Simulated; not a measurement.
# Zn: stress in a strained cell

Aim: deform Zn (equal xx and yy strain of -3 %) and compute stress, forces and field gradients with LAPW, PAW and all-electron datasets made for the crystal.

Computed with an electronic-structure code (DFT PBEsol, scalar-relativistic, unless a step's input says otherwise).

### 1 Starting point

It takes space group P6_3/mmc (No. 194, hexagonal). The conventional cell has a = 2.665 Å, b = 2.665 Å, c = 4.947 Å, α = 90.00°, β = 90.00°, γ = 120.00°. Zn (site symmetry -6m2) is surrounded by 12 Zn at 2.66 to 2.91 Å.

Structure file:

```cif
data_structure
_symmetry_space_group_name_H-M 'P 1'
_symmetry_Int_Tables_number 1
_cell_length_a 2.6648
_cell_length_b 2.6648
_cell_length_c 4.9467
_cell_angle_alpha 90.000
_cell_angle_beta 90.000
_cell_angle_gamma 120.000
_cell_volume 30.42
loop_
_atom_site_label
_atom_site_type_symbol
_atom_site_fract_x
_atom_site_fract_y
_atom_site_fract_z
_atom_site_occupancy
Zn1 Zn 0.33333 0.66667 0.25000 1
Zn2 Zn 0.66667 0.33333 0.75000 1
```

Atoms are numbered in the order of the input: Zn1, Zn2.

### 2 The deformed structure

Space group P6_3/mmc before, P6_3/mmc after.

### 3 All-electron LAPW

Input file input.yaml:

```yaml
crystal:
  lattice:
    - [2.5848541116, 0.0, 0.0]
    - [-1.2924270558, 2.2385493257, 0.0]
    - [0.0, 0.0, 4.9467]
  atoms:
    - { symbol: Zn, position: [0.3333333333, 0.6666666667, 0.25] }
    - { symbol: Zn, position: [0.6666666667, 0.3333333333, 0.75] }
kpoints:
  mp_grid: { grid: [18, 18, 8] }
  band_path:
    path:
      - [0.0, 0.0, 0.0]
      - [0.5, 0.0, 0.0]
      - [0.3333333333, 0.3333333333, 0.0]
      - [0.0, 0.0, 0.0]
      - [0.0, 0.0, 0.5]
      - [0.5, 0.0, 0.5]
      - [0.3333333333, 0.3333333333, 0.5]
      - [0.0, 0.0, 0.5]
      - [0.5, 0.0, 0.5]
    npoints: 5
scf:
  occupations: { method: fermi_dirac, width: 0.03 }
hamiltonian:
  xc: pbesol
  pseudopotentials: { kind: all_electron, lapw: { basis_error: 0.00025 } }
output:
  forces: true
  stress: true
  eigenvalues: true
```

Command:

```sh
$ dft run input.yaml --threads 1 --pin off --max-ram 3072MiB --backend cpu --events-out ev --progress --plain --runs-dir out
```

The log of the run (excerpt; [...] marks lines left out):

```text
LAPW: plane waves up to 9.316 Å⁻¹, error target 2.5e-4 eV per atom; small_component_spin mean_spin; Zn in spheres of 1.292 Å, 20 of its electrons in bands, Dirac shells []
[...]
Pseudopotentials: kind: all_electron
Pseudopotential: Zn, LAPW, valence charge 20, Koelling and Harmon's equation, gaussian nucleus
Functional definition: PBEsol
[...]
Crystal: 2 atoms, lattice volume = 28.623 Å³
Basis set: ecut = 330.6678250120314 eV, 387 PW (Γ), exchange–correlation at level 2
Bands: 24, of which v1, the nominal top of the filled ones, is band 20 counted from 1 (19 counted from 0)
Symmetry: 24 space group operations
Space group: P63/mmc (ITA 194), of the structure as read, at distance tolerance 3.1e-5 Å
k-points: 185 of 2592
[...]
SCF iter   1: F=—  HF=-97670.132070 eV  |F-HF|=—  |Δ(HF+E_count)|=         —  Δρ=2.27e-2  dr2=8.57e-2  ethr=2.13e-4  ⟨swp⟩=3.0  Hψ=29447  notcnv=0
[...]
SCF iter   8: F=-97669.829256 eV  HF=-97669.829256 eV  |F-HF|=1.88e-8  |Δ(HF+E_count)|=   5.05e-8  Δρ=5.26e-6  dr2=8.39e-9  ethr=6.07e-10  ⟨swp⟩=2.0  Hψ=12698  notcnv=0
[...]
NSCF: frozen V_eff on 41 k-points
SCF converged after 8 iterations
Free energy (F): -97669.829256 eV
[...]
E sigma→0 (E₀):  -97669.828713 eV
Entropy (-TS):   -0.001085 eV (-0.543 meV/atom)
Fermi energy:    14.870893 eV
[...]
--- Forces (eV/Å), atoms counted from 1 ---
  atom   1  Zn     0.00000000     0.00000000     0.00000000
  atom   2  Zn     0.00000000    -0.00000000     0.00000000
[...]
--- Stress (GPa, compression-positive) ---
        0.303250      -0.000000       0.000000
        0.000000       0.303250       0.000000
        0.000000       0.000000      -0.505160
  P = ⅓ Tr σ = 0.0338 GPa (0.338 kbar)
--- Band table (eV; the first three rows and the last of 185) ---
  k-point 0: bands = ["-111.5204", "-111.5193", "-65.8415", "-65.8273", "-65.8128", "-65.8128", "-65.8113", "-65.8113", "3.8980", "5.8826", "6.7200", "7.0169", "7.0169", "7.0661", "7.0661", "7.4936", "7.4936", "7.6955", "7.6955", "10.7186", "11.4954", "27.8505", "31.6829", "33.6050"]
[...]
```

Wall time 45 s (1 thread of Arm Neoverse V2, shared host); peak memory 0.62 GiB.

Result: pressure 0.03 GPa; no gap.

### 4 Frozen-core PAW

Input file input.yaml:

```yaml
crystal:
  lattice:
    - [2.5848541116, 0.0, 0.0]
    - [-1.2924270558, 2.2385493257, 0.0]
    - [0.0, 0.0, 4.9467]
  atoms:
    - { symbol: Zn, position: [0.3333333333, 0.6666666667, 0.25] }
    - { symbol: Zn, position: [0.6666666667, 0.3333333333, 0.75] }
kpoints:
  mp_grid: { grid: [18, 18, 8] }
scf:
  occupations: { method: fermi_dirac, width: 0.03 }
hamiltonian:
  xc: pbesol
  pseudopotentials: { kind: paw }
output:
  forces: true
  stress: true
  eigenvalues: true
  efg: { contact_densities: true }
```

Command:

```sh
$ dft run input.yaml --threads 1 --pin off --max-ram 3072MiB --backend cpu --events-out ev --progress --plain --runs-dir out
```

The log of the run (excerpt; [...] marks lines left out):

```text
[...]
Pseudopotentials: kind: paw
Pseudopotential: Zn, paw, valence charge 12, recommended cutoff 420 eV (normal)
[... 1 set-up line as earlier in the session ...]
[...]
Crystal: 2 atoms, lattice volume = 28.623 Å³
Basis set: ecut = 420 eV, 563 PW (Γ), exchange–correlation on 36×36×72 points (8 copies of the dense FFT grid, shifted against one another)
Bands: 16, of which v1, the nominal top of the filled ones, is band 12 counted from 1 (11 counted from 0)
[... 2 set-up lines as earlier in the session ...]
k-points: 185 of 2592
[...]
SCF iter   1: F=—  HF=-6561.813485 eV  |F-HF|=—  |Δ(HF+E_count)|=         —  Δρ=5.58e-3  dr2=5.21e-3  ethr=1.77e-3  ⟨swp⟩=5.4  Hψ=14728  notcnv=0
[...]
--- Forces (eV/Å), atoms counted from 1 ---
  atom   1  Zn     0.00000000     0.00000000     0.00000000
  atom   2  Zn     0.00000000    -0.00000000     0.00000000
[...]
--- Stress (GPa, compression-positive) ---
        0.294057       0.000000       0.000000
       -0.000000       0.294057       0.000000
        0.000000       0.000000      -0.501715
  P = ⅓ Tr σ = 0.0288 GPa (0.288 kbar)
--- PAW observables at the nuclei: V_zz in 10²¹ V/m², potentials from the cell's mean, atoms counted from 1 ---
  atom   1  Zn V_zz =    +4.657016   η = 0.0000   by run symmetry: allowed
            electrostatic potential = -3947.148279 V   contact ρ = 166281.611964 e/Å³
  atom   2  Zn V_zz =    +4.657016   η = 0.0000   by run symmetry: allowed
            electrostatic potential = -3947.148279 V   contact ρ = 166281.611964 e/Å³
--- Band table (eV; the first three rows and the last of 185) ---
  k-point 0: bands = ["0.8850", "2.8616", "3.6946", "3.9908", "3.9908", "4.0400", "4.0400", "4.4669", "4.4669", "4.6686", "4.6686", "7.7036", "8.4801", "24.8268", "28.6712", "30.5835"]
[...]
```

It took 4.6 s on 1 thread of Arm Neoverse V2, shared host; peak memory 0.37 GiB.

Result: pressure 0.03 GPa; no gap; Vzz Zn1 4.66 (η = 0.00) (10²¹ V/m²).

### 5 Datasets made for this crystal

input.yaml: that of step 4 with these lines changed.

```diff
@@ -14,3 +14,3 @@
   xc: pbesol
-  pseudopotentials: { kind: paw }
+  pseudopotentials: { kind: all_electron, datasets: crystal }
 output:
```

Command:

```sh
$ dft run input.yaml --threads 1 --pin off --max-ram 3072MiB --backend cpu --events-out ev --progress --plain --runs-dir out
```

The log of the run (excerpt; [...] marks lines left out):

```text
[...]
[... 1 set-up line as earlier in the session ...]
Pseudopotential: Zn, paw, valence charge 20, recommended cutoff 280 eV (normal), Koelling and Harmon's equation, gaussian nucleus
[... 1 set-up line as earlier in the session ...]
[...]
Crystal: 2 atoms, lattice volume = 28.623 Å³
Basis set: ecut = 280 eV, 325 PW (Γ), exchange–correlation on 30×30×54 points (8 copies of the dense FFT grid, shifted against one another)
Bands: 16, of which v1, the nominal top of the filled ones, is band 12 counted from 1 (11 counted from 0)
[... 2 set-up lines as earlier in the session ...]
k-points: 185 of 2592
[...]
SCF iter   1: F=—  HF=-97670.021413 eV  |F-HF|=—  |Δ(HF+E_count)|=         —  Δρ=5.15e-2  dr2=7.15e-1  ethr=3.11e-3  ⟨swp⟩=2.9  Hψ=15896  notcnv=0
[...]
  atom   1  Zn     0.00000000     0.00000000     0.00000000
  atom   2  Zn    -0.00000000    -0.00000000     0.00000000
[...]
--- Stress (GPa, compression-positive) ---
        0.304484      -0.000000       0.000000
        0.000000       0.304484       0.000000
        0.000000       0.000000      -0.505658
  P = ⅓ Tr σ = 0.0344 GPa (0.344 kbar)
  It holds what live shells' own plane waves past their cutoff add
--- PAW observables at the nuclei: V_zz in 10²¹ V/m², potentials from the cell's mean, atoms counted from 1 ---
  atom   1  Zn V_zz =    +4.649856   η = 0.0000   by run symmetry: allowed
            electrostatic potential = -3945.607595 V   contact ρ = 166351.494813 e/Å³
  atom   2  Zn V_zz =    +4.649856   η = 0.0000   by run symmetry: allowed
            electrostatic potential = -3945.607595 V   contact ρ = 166351.494813 e/Å³
--- Band table (eV; the first three rows and the last of 185) ---
  k-point 0: bands = ["3.8980", "5.8827", "6.7202", "7.0171", "7.0171", "7.0663", "7.0663", "7.4937", "7.4937", "7.6957", "7.6957", "10.7187", "11.4954", "27.8504"]
[...]
```

Run time: 14 s. Hardware: 1 thread of Arm Neoverse V2, shared host; peak memory 0.55 GiB.

This run gives: pressure 0.03 GPa; no gap; Vzz Zn1 4.65 (η = 0.00) (10²¹ V/m²).

### 6 Stress and forces compared

Stress (GPa, compression positive):

| method | xx | yy | zz | yz | xz | xy |
| --- | --- | --- | --- | --- | --- | --- |
| LAPW | 0.30 | 0.30 | -0.51 | 0.00 | 0.00 | 0.00 |
| PAW | 0.29 | 0.29 | -0.50 | 0.00 | 0.00 | 0.00 |
| crystal datasets | 0.30 | 0.30 | -0.51 | 0.00 | 0.00 | 0.00 |

| method | pressure (GPa) | Vzz Zn1 (10²¹ V/m²) | SCF cycles, all passes |
| --- | --- | --- | --- |
| LAPW | 0.03 | – | 8 |
| PAW | 0.03 | 4.66 | 6 |
| crystal datasets | 0.03 | 4.65 | 8 |

### 7 Summary of results

| quantity | value |
| --- | --- |
| pressure | LAPW 0.03, PAW 0.03, crystal datasets 0.03 GPa |
| largest shear or deviatoric stress (LAPW) | 0.54 GPa |

What this shows: The largest part of the stress beyond the pressure is 0.54 GPa in size, in the zz component; the atoms are carried along and not relaxed. No run of the undeformed cell stands beside it, so the pressure holds what the given cell had before the change. PAW: stress within 0.01 GPa of LAPW. Crystal datasets: stress within 0.01 GPa of LAPW.
